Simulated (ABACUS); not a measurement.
Si:

```
Si
1.0
    -3.32544    3.32544    1.92239
     3.32544   -3.32544    1.92239
     3.32544    3.32544   -1.92239
Si
4
Direct
  0.82120 0.17880 0.00000
  0.17880 0.82120 0.00000
  0.82120 0.82120 0.64240
  0.17880 0.17880 0.35760
```

This isn't the form of Si at room conditions, which is diamond.

- Program: ABACUS 3.10.1
- Task: single point
- Functional: PBE
- Potentials or basis: PseudoDojo NC SR 0.4.1 PBE standard
- Cutoff: 490 eV
- Density cutoff: 1959 eV
- Basis: plane waves
- k mesh: 8 × 8 × 8
- Occupations: fermi-dirac, width 0.05 eV
- Spin: no spin polarisation

On this cell: pressure 1.3 GPa; largest force 0.009 eV/Å; band gap on the k mesh 0.26 eV, indirect (least direct gap 0.38 eV).

The same run follows on a disturbed copy (atoms moved at random, drawn with an rms of 0.05 Å):

```xyz
4
Lattice="-3.3254 3.3254 1.9224 3.3254 -3.3254 1.9224 3.3254 3.3254 -1.9224" Properties=species:S:1:pos:R:3 pbc="T T T"
Si   -2.1377    2.1537    1.9040
Si    2.1739   -2.2021    1.8736
Si    2.1770    2.1831    1.9349
Si    1.2056    1.1627    0.0351
```

Task: What changes?

Result: The energy moves by +31.1 meV/atom; pressure 2.1 GPa; largest force 1.612 eV/Å; band gap on the k mesh none (metal or under the smearing width).

Forces on the atoms (eV/Å):
```
Si   0.699 -0.760 -0.251
Si  -0.502  1.497  0.325
Si  -0.605 -1.408  0.201
Si   0.407  0.671 -0.275
```

Stress tensor (GPa, compression positive):
```
 2.05  0.12  0.60
 0.12  5.49 -0.16
 0.60 -0.16 -1.29
```

Of two timed runs behind this (PBE single point; inputs of 4 atoms), the shorter took 8.8 s of wall time and the longer 45 s, on 4 MPI ranks of AMD EPYC 7B13 (Zen 3). Launch command: `OMP_NUM_THREADS=1 mpirun -np 4 abacus > log`. The hosts were shared with other jobs.
